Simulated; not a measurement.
# H: energies, forces and stress near the listed structure

How do energy, forces, pressure and gap of H change under further strains and shifts, distortions that keep the symmetry? Each case is one self-consistent run.

Program: an electronic-structure code. Level of theory: DFT PBEsol, scalar-relativistic, plane waves, PAW. These are calculated values, not measurements.

## Step 1: The starting structure

Symmetry: I4/mmm, No. 139, tetragonal system. The conventional cell has a = 3.383 Å, b = 3.383 Å, c = 4.117 Å, α = 90.00°, β = 90.00°, γ = 90.00°. H (site symmetry 4mm) has 1 H at 0.74 Å as nearest neighbours.

Coordinates:

```cif
data_structure
_symmetry_space_group_name_H-M 'I4/mmm'
_symmetry_Int_Tables_number 139
_cell_length_a 3.3831
_cell_length_b 3.3831
_cell_length_c 4.1169
_cell_angle_alpha 90.000
_cell_angle_beta 90.000
_cell_angle_gamma 90.000
_cell_volume 47.12
loop_
_atom_site_label
_atom_site_type_symbol
_atom_site_symmetry_multiplicity
_atom_site_Wyckoff_symbol
_atom_site_fract_x
_atom_site_fract_y
_atom_site_fract_z
_atom_site_occupancy
H1 H 4 e 0.00000 0.00000 0.90986 1
```

The structure comes from the Materials Project (structure only).

## Step 2: A distortion of lower symmetry

The change: strain xx, yy, zz, yz, xz, xy = +3.9, +3.0, +1.9, +0.0, -0.2, +0.0 %; atoms moved by 0.15 Å root mean square, at most 0.15 Å.

Contents of input.yaml:

```yaml
crystal:
  lattice:
    - [-1.7611197091, 1.7423819962, 2.1017407083]
    - [1.7530093216, -1.7423819962, 2.0950760625]
    - [1.7611197091, 1.7423819962, -2.1017407083]
  atoms:
    - { symbol: H, position: [0.903303966, 0.8596897379, -0.0436142281] }
    - { symbol: H, position: [0.096696034, 0.1403102621, 0.0436142281] }
basis:
  ecutwfc: 420
kpoints:
  mp_grid: { grid: [10, 10, 10] }
hamiltonian:
  xc: pbesol
scf:
  occupations: { method: gaussian, width: 0.02 }
output:
  forces: true
  stress: true
  eigenvalues: true
```

Command:

```
> dft run input.yaml --threads 1 --pin off --max-ram 1331MiB --backend cpu --events-out ev --progress --plain --runs-dir out
```

Output (excerpt; [...] marks lines left out):

```text
Warning: RAYON_NUM_THREADS=1 ignored (pool sized by the plan → 1); use --threads N
[...]
Pseudopotentials: kind: paw
Pseudopotential: H, paw, valence charge 1, recommended cutoff 420 eV (normal), H.paw
Functional definition: PBEsol
[...]
Crystal: 2 atoms, lattice volume = 25.697 Å³
Basis set: ecut = 420 eV, 491 PW (Γ), exchange–correlation on 48×48×48 points (8 copies of the dense FFT grid, shifted against one another)
Bands: 5, of which v1, the nominal top of the filled ones, is band 1 counted from 1 (0 counted from 0)
Symmetry: 4 space group operations
Space group: C2/m (ITA 12), of the structure as read, at distance tolerance 3.0e-5 Å
k-points: 282 of 1000
[...]
SCF iter   1: F=—  HF=-31.077733 eV  |F-HF|=—  |Δ(HF+E_count)|=         —  Δρ=3.48e-3  dr2=2.18e-3  ethr=1.77e-3  ⟨swp⟩=3.8  Hψ=12425  notcnv=0
[...]
SCF iter   6: F=-31.077529 eV  HF=-31.077529 eV  |F-HF|=2.53e-12  |Δ(HF+E_count)|=  4.92e-10  Δρ=1.32e-7  dr2=4.59e-12  ethr=7.50e-11  ⟨swp⟩=1.0  Hψ=3686  notcnv=0
[...]
SCF converged after 6 iterations
Free energy (F): -31.077529 eV
[...]
E sigma→0 (E₀):  -31.077529 eV
Fermi energy:    -3.833081 eV
[...]
--- Forces (eV/Å), atoms counted from 1 ---
  atom   1  H      0.91023893     0.00000000     2.39059644
  atom   2  H     -0.91023893    -0.00000000    -2.39059644
[...]
--- Stress (GPa, compression-positive) ---
       -1.770065      -0.000000      -4.659499
       -0.000000       0.046176      -0.000000
       -4.659499      -0.000000     -12.034191
  P = ⅓ Tr σ = -4.5860 GPa (-45.860 kbar)
--- Band table (eV; the first three rows and the last of 282) ---
  k-point 0: bands = ["-9.7428", "5.6171", "7.2436", "14.3126", "14.6480"]
[...]
```

Run time: 1 s. Hardware: 1 thread of an x86-64 CPU, shared host; peak memory 0.37 GiB.

## Step 3: A distortion that keeps the symmetry

The change: strain xx, yy, zz, yz, xz, xy = +1.4, +1.4, +7.4, +0.0, +0.0, +0.0 %; atoms moved by 0.15 Å root mean square, at most 0.15 Å.

Contents of input.yaml:

```yaml
crystal:
  lattice:
    - [-1.715875651, 1.715875651, 2.2116038701]
    - [1.715875651, -1.715875651, 2.2116038701]
    - [1.715875651, 1.715875651, -2.2116038701]
  atoms:
    - { symbol: H, position: [0.8734275328, 0.8734275328, 0.0] }
    - { symbol: H, position: [0.1265724672, 0.1265724672, 0.0] }
basis:
  ecutwfc: 420
kpoints:
  mp_grid: { grid: [10, 10, 10] }
hamiltonian:
  xc: pbesol
scf:
  occupations: { method: gaussian, width: 0.02 }
output:
  forces: true
  stress: true
  eigenvalues: true
```

Command:

```
> dft run input.yaml --threads 1 --pin off --max-ram 1331MiB --backend cpu --events-out ev --progress --plain --runs-dir out
```

Output (excerpt; [...] marks lines left out):

```text
Warning: RAYON_NUM_THREADS=1 ignored (pool sized by the plan → 1); use --threads N
[...]
Pseudopotentials: kind: paw
Pseudopotential: H, paw, valence charge 1, recommended cutoff 420 eV (normal), H.paw
Functional definition: PBEsol
[...]
Crystal: 2 atoms, lattice volume = 26.046 Å³
Basis set: ecut = 420 eV, 519 PW (Γ), exchange–correlation on 48×48×48 points (8 copies of the dense FFT grid, shifted against one another)
Bands: 5, of which v1, the nominal top of the filled ones, is band 1 counted from 1 (0 counted from 0)
Symmetry: 16 space group operations
Space group: I4/mmm (ITA 139), of the structure as read, at distance tolerance 3.0e-5 Å
k-points: 102 of 1000
[...]
SCF iter   1: F=—  HF=-30.123882 eV  |F-HF|=—  |Δ(HF+E_count)|=         —  Δρ=5.44e-3  dr2=5.35e-3  ethr=1.77e-3  ⟨swp⟩=4.4  Hψ=4541  notcnv=0
[...]
SCF iter   6: F=-30.125492 eV  HF=-30.125492 eV  |F-HF|=2.22e-11  |Δ(HF+E_count)|=  1.72e-10  Δρ=5.44e-7  dr2=8.72e-11  ethr=6.07e-11  ⟨swp⟩=1.8  Hψ=1308  notcnv=0
[...]
SCF converged after 6 iterations
Free energy (F): -30.125492 eV
[...]
E sigma→0 (E₀):  -30.125492 eV
Fermi energy:    -3.425276 eV
[...]
--- Forces (eV/Å), atoms counted from 1 ---
  atom   1  H     -0.00000000     0.00000000     4.36637388
  atom   2  H      0.00000000     0.00000000    -4.36637388
[...]
--- Stress (GPa, compression-positive) ---
       -0.364079      -0.000000      -0.000000
       -0.000000      -0.364079       0.000000
       -0.000000       0.000000     -30.340744
  P = ⅓ Tr σ = -10.3563 GPa (-103.563 kbar)
--- Band table (eV; the first three rows and the last of 102) ---
  k-point 0: bands = ["-9.1931", "4.5244", "6.7797", "14.5946", "14.5946"]
[...]
```

Wall time 0.5 s (1 thread of an x86-64 CPU, shared host); peak memory 0.32 GiB.

## Step 4: Variant: xc revpbe, occupations.method cold, occupations.width 0.15, ecutwfc left out

input.yaml: that of step 3 with these lines changed.

```diff
@@ -8,4 +8,2 @@
     - { symbol: H, position: [0.1265724672, 0.1265724672, 0.0] }
-basis:
-  ecutwfc: 420
 kpoints:
@@ -13,8 +11,8 @@
 hamiltonian:
-  xc: pbesol
+  xc: revpbe
 scf:
-  occupations: { method: gaussian, width: 0.02 }
+  occupations: { method: cold, width: 0.15 }
 output:
   forces: true
+  eigenvalues: true
   stress: true
-  eigenvalues: true
```

Command:

```
> dft run input.yaml --threads 1 --pin off --max-ram 1331MiB --backend cpu --events-out ev --progress --plain --runs-dir out
```

Output (excerpt; [...] marks lines left out):

```text
Warning: RAYON_NUM_THREADS=1 ignored (pool sized by the plan → 1); use --threads N
[...]
Pseudopotentials: kind: paw
Pseudopotential: H, paw, valence charge 1, recommended cutoff 420 eV (normal), H.paw
Functional definition: revPBE
[...]
Crystal: 2 atoms, lattice volume = 26.046 Å³
Basis set: ecut = 420 eV, 519 PW (Γ), exchange–correlation on 48×48×48 points (8 copies of the dense FFT grid, shifted against one another)
Bands: 5, of which v1, the nominal top of the filled ones, is band 1 counted from 1 (0 counted from 0)
Symmetry: 16 space group operations
Space group: I4/mmm (ITA 139), of the structure as read, at distance tolerance 3.0e-5 Å
k-points: 102 of 1000
[...]
SCF iter   1: F=—  HF=-30.746800 eV  |F-HF|=—  |Δ(HF+E_count)|=         —  Δρ=2.62e-3  dr2=1.52e-3  ethr=1.77e-3  ⟨swp⟩=4.4  Hψ=4464  notcnv=0
[...]
Free energy (F): -30.748407 eV
[...]
E sigma→0 (E₀):  -30.748407 eV
Fermi energy:    -3.338335 eV
Step filling:    the computed levels leave a gap of 5.3838 eV = 35.9 smearing widths at the electron count; against every level under it full and every level over it empty, smearing changes F+E_penalty+E_count by +2.19e-146 meV and its σ→0 estimate by -7.61e-142 meV
[...]
--- Forces (eV/Å), atoms counted from 1 ---
  atom   1  H     -0.00000000    -0.00000000     4.69574466
  atom   2  H      0.00000000     0.00000000    -4.69574466
[...]
--- Stress (GPa, compression-positive) ---
        0.954730      -0.000000      -0.000000
       -0.000000       0.954730       0.000000
       -0.000000       0.000000     -31.320095
  P = ⅓ Tr σ = -9.8035 GPa (-98.035 kbar)
--- Band table (eV; the first three rows and the last of 102) ---
  k-point 0: bands = ["-9.1239", "4.3095", "7.1954", "14.8189", "14.8189"]
[...]
```

Wall time 0.47 s (1 thread of an x86-64 CPU, shared host); peak memory 0.32 GiB.

| run | ending | energy change | pressure (GPa) | gap (eV) | force (eV/Å) | cycles | time |
| --- | --- | --- | --- | --- | --- | --- | --- |
| step 3 | converged | - | -10.4 | 5.12 | 4.37 | 6 | 0.5 s |
| variant | converged | not comparable | -9.8 | 5.38 | 4.70 | 6 | 0.47 s |

Total energies don't compare across a change of functional; the pressure goes from -10.4 to -9.8 GPa, the gap on the mesh goes from 5.12 to 5.38 eV and the largest force goes from 4.37 to 4.70 eV/Å. The smearing changed too.

## Step 5: A distortion that keeps the symmetry

Against the listed cell: strain xx, yy, zz, yz, xz, xy = +0.6, +0.6, +3.6, +0.0, +0.0, +0.0 %; atoms moved by 0.03 Å root mean square, at most 0.03 Å.

Contents of input.yaml:

```yaml
crystal:
  lattice:
    - [-1.7023095446, 1.7023095446, 2.133340689]
    - [1.7023095446, -1.7023095446, 2.133340689]
    - [1.7023095446, 1.7023095446, -2.133340689]
  atoms:
    - { symbol: H, position: [0.9025753386, 0.9025753386, 0.0] }
    - { symbol: H, position: [0.0974246614, 0.0974246614, 0.0] }
basis:
  ecutwfc: 420
kpoints:
  mp_grid: { grid: [10, 10, 10] }
hamiltonian:
  xc: pbesol
scf:
  occupations: { method: gaussian, width: 0.02 }
output:
  forces: true
  stress: true
  eigenvalues: true
  write_density: true
  write_potential: true
  elf: true
  volumetric_format: npy
```

Command:

```
> dft run input.yaml --threads 1 --pin off --max-ram 1331MiB --backend cpu --events-out ev --progress --plain --runs-dir out
```

Output:

```text
Warning: RAYON_NUM_THREADS=1 ignored (pool sized by the plan → 1); use --threads N
Engine: dft, x86_64-unknown-linux-gnu
Pseudopotentials: kind: paw
Pseudopotential: H, paw, valence charge 1, recommended cutoff 420 eV (normal), H.paw
Functional definition: PBEsol
  exchange = pbesol_x
  correlation = pbesol_c
Crystal: 2 atoms, lattice volume = 24.728 Å³
Basis set: ecut = 420 eV, 487 PW (Γ), exchange–correlation on 48×48×48 points (8 copies of the dense FFT grid, shifted against one another)
Bands: 5, of which v1, the nominal top of the filled ones, is band 1 counted from 1 (0 counted from 0)
Symmetry: 16 space group operations
Space group: I4/mmm (ITA 139), of the structure as read, at distance tolerance 2.9e-5 Å
k-points: 102 of 1000
Non-local potential: H, projectors of the file, l = 0: 2, l = 1: 1
PAW form: soft (Blöchl's): semilocal exchange-correlation on the pseudo side does not see the compensation charge
PAW one-centre angular grid: H, 110 points (default); XC on 64 Gauss nodes
Initial density: superposition of atomic densities (neutral atoms: chi_scale 0, normalization atom), corrected by the library's trained network
Initial wavefunctions: pseudopotential atomic-orbital guess
Functional: x = pbesol(κ = 0.804, μ = 0.12345679012345678), c = pbesol(β = 0.046)
SCF iter   1: F=—  HF=-31.158400 eV  |F-HF|=—  |Δ(HF+E_count)|=         —  Δρ=3.21e-3  dr2=1.81e-3  ethr=1.77e-3  ⟨swp⟩=3.6  Hψ=4432  notcnv=0
preconditioner: auto → none  [insulator: Δε(μ)=7.889 eV  Ē_g=15.706 eV  σ=0.020 eV  W_gap=1.00  n_scr=0 (ndim 8)  ℏωp=10.6 eV  f_vac=0.000  D(μ)=0.00/eV (n_scr^D=0)  ε∞_Penn≈1.5]
SCF iter   2: F=—  HF=-31.158269 eV  |F-HF|=—  |Δ(HF+E_count)|=   1.31e-4  Δρ=1.07e-3  dr2=1.71e-4  ethr=9.07e-5  ⟨swp⟩=2.0  Hψ=1733  notcnv=0
SCF iter   3: F=—  HF=-31.158353 eV  |F-HF|=—  |Δ(HF+E_count)|=   8.42e-5  Δρ=1.89e-4  dr2=4.84e-6  ethr=8.56e-6  ⟨swp⟩=3.0  Hψ=1019  notcnv=0
SCF iter   4: F=—  HF=-31.158362 eV  |F-HF|=—  |Δ(HF+E_count)|=   9.29e-6  Δρ=2.56e-5  dr2=1.11e-7  ethr=2.42e-7  ⟨swp⟩=2.0  Hψ=612  notcnv=0
iter 5 did not close the SCF: its close was put off for the readings that it lacked (scf_convergence_deferred on its scf_iter line)
SCF iter   5: F=-31.158362 eV  HF=-31.158362 eV  |F-HF|=2.07e-10  |Δ(HF+E_count)|=   1.36e-8  Δρ=3.18e-6  dr2=1.85e-9  ethr=5.55e-9  ⟨swp⟩=1.5  Hψ=564  notcnv=0
SCF iter   6: F=-31.158362 eV  HF=-31.158362 eV  |F-HF|=3.46e-12  |Δ(HF+E_count)|=  6.48e-11  Δρ=8.90e-8  dr2=2.35e-12  ethr=9.24e-11  ⟨swp⟩=3.1  Hψ=1537  notcnv=0
SCF 1 converged in 6 iterations: F = -31.158362 eV  dr2 = 2.35e-12
SCF converged after 6 iterations
Free energy (F): -31.158362 eV
Harris-Foulkes:  -31.158362 eV  (|F-HF|=3.46e-12)
Internal energy: -31.158362 eV  (E = F + TS)
E sigma→0 (E₀):  -31.158362 eV
Fermi energy:    -3.416860 eV
--- Per-component energies (eV) ---
  E_band       = -16.633877
  E_kinetic    = 24.958203
  E_local      = -40.455109  (includes V_loc(G=0)·N_el)
  E_nonlocal   = 2.987140
  E_hartree    = 9.253366
  E_xc         = -16.544296
  E_vxc        = -21.441075  (∫ρ·V_xc dr)
  E_paw        = -0.939546  (= ΣΔE_a)
  E_vpaw       = -1.187473  (= ΣTr[D̂ρ^β])
  E_aug_tail   = -0.002289  (compensation charges beyond the density's cutoff)
  E_ewald      = -10.415832
  E_smearing   = -0.000000  (= −TS)
  E_closure    = 0.000000  (closes the sum)
  Σ components = -31.158362   (vs F -31.158362, Δ=0.00e0)
--- Forces (eV/Å), atoms counted from 1 ---
  atom   1  H     -0.00000000     0.00000000     1.90150196
  atom   2  H     -0.00000000     0.00000000    -1.90150196
  max |Σ_I F_I| component: 2.71e-19 eV/Å
--- Stress (GPa, compression-positive) ---
        0.036000      -0.000000      -0.000000
       -0.000000       0.036000      -0.000000
        0.000000       0.000000     -10.168785
  P = ⅓ Tr σ = -3.3656 GPa (-33.656 kbar)
--- Band table (eV; the first three rows and the last of 102) ---
  k-point 0: bands = ["-9.8756", "5.7614", "7.8061", "14.9825", "14.9825"]
  k-point 1: bands = ["-9.7289", "5.3766", "7.4082", "13.9858", "15.1737"]
  k-point 2: bands = ["-9.3181", "4.5097", "6.5623", "12.5123", "13.1593"]
  k-point 101: bands = ["-7.3795", "1.2770", "7.0382", "7.9921", "7.9921"]
```

It took 0.7 s on 1 thread of an x86-64 CPU, shared host; peak memory 0.32 GiB.

Axes a, b and c in the maps are those of this run's conventional cell (a, b, c = 3.405, 3.405, 4.267 Å).

Density in a lattice plane of the grid's cell (edges 3.40 and 4.27 Å, at 0.000 of the third edge), which holds H.

Ten even steps from '0' (0.00 e/Å³) to '9' (1.70 e/Å³):
```
97521000000000001257
97421000000000001247
64210000000000000124
21100000000000000011
00000000000000000000
00000000000000000000
00000000000000000000
00000000000000000000
00000000000000000000
00000000000000000000
00000000000000000000
00000000000000000000
00000000000000000000
00000000000000000000
00000000000000000000
21100000000000000011
64210000000000000124
97421000000000001247
97521000000000001257
87421000000000001247
```
Columns run along the first of these edges and rows up along the second, over one cell in 20 and 20 even steps from the bottom left corner. Atoms in the plane (fractional): H at (0.00, 0.90), H at (0.00, 0.10).

ELF in the same plane.

Ten even steps from ' ' (0.00) to '@' (1.00):
```
@@@@@@@@@@@@@@**..      ..**@@@@@@@@@@@@
@@@@@@@@@@@@%%==          ==%%@@@@@@@@@@
@@@@@@@@@@@@**--          --**@@@@@@@@@@
@@@@@@@@@@##==..          ..==##@@@@@@@@
@@@@@@%%**--..              ..--**%%@@@@
@@%%##++::                      ::++##%%
==--::..                          ..::--
                                        
                                        
                                        
                                        
                                        
==--::..                          ..::--
@@%%##++::                      ::++##%%
@@@@@@%%**--..              ..--**%%@@@@
@@@@@@@@@@##==..          ..==##@@@@@@@@
@@@@@@@@@@@@**--          --**@@@@@@@@@@
@@@@@@@@@@@@%%==          ==%%@@@@@@@@@@
@@@@@@@@@@@@@@**..      ..**@@@@@@@@@@@@
@@@@@@@@@@@@@@**..      ..**@@@@@@@@@@@@
```
Columns run along the first of these edges and rows up along the second, over one cell in 20 and 20 even steps from the bottom left corner. Atoms in the plane (fractional): H at (0.00, 0.90), H at (0.00, 0.10).

Both are smooth fields of the valence electrons: close to the nuclei they are not physical.

Maxima of ELF outside the ion cores: 1.00 at H.

[end of part 1 of 2]
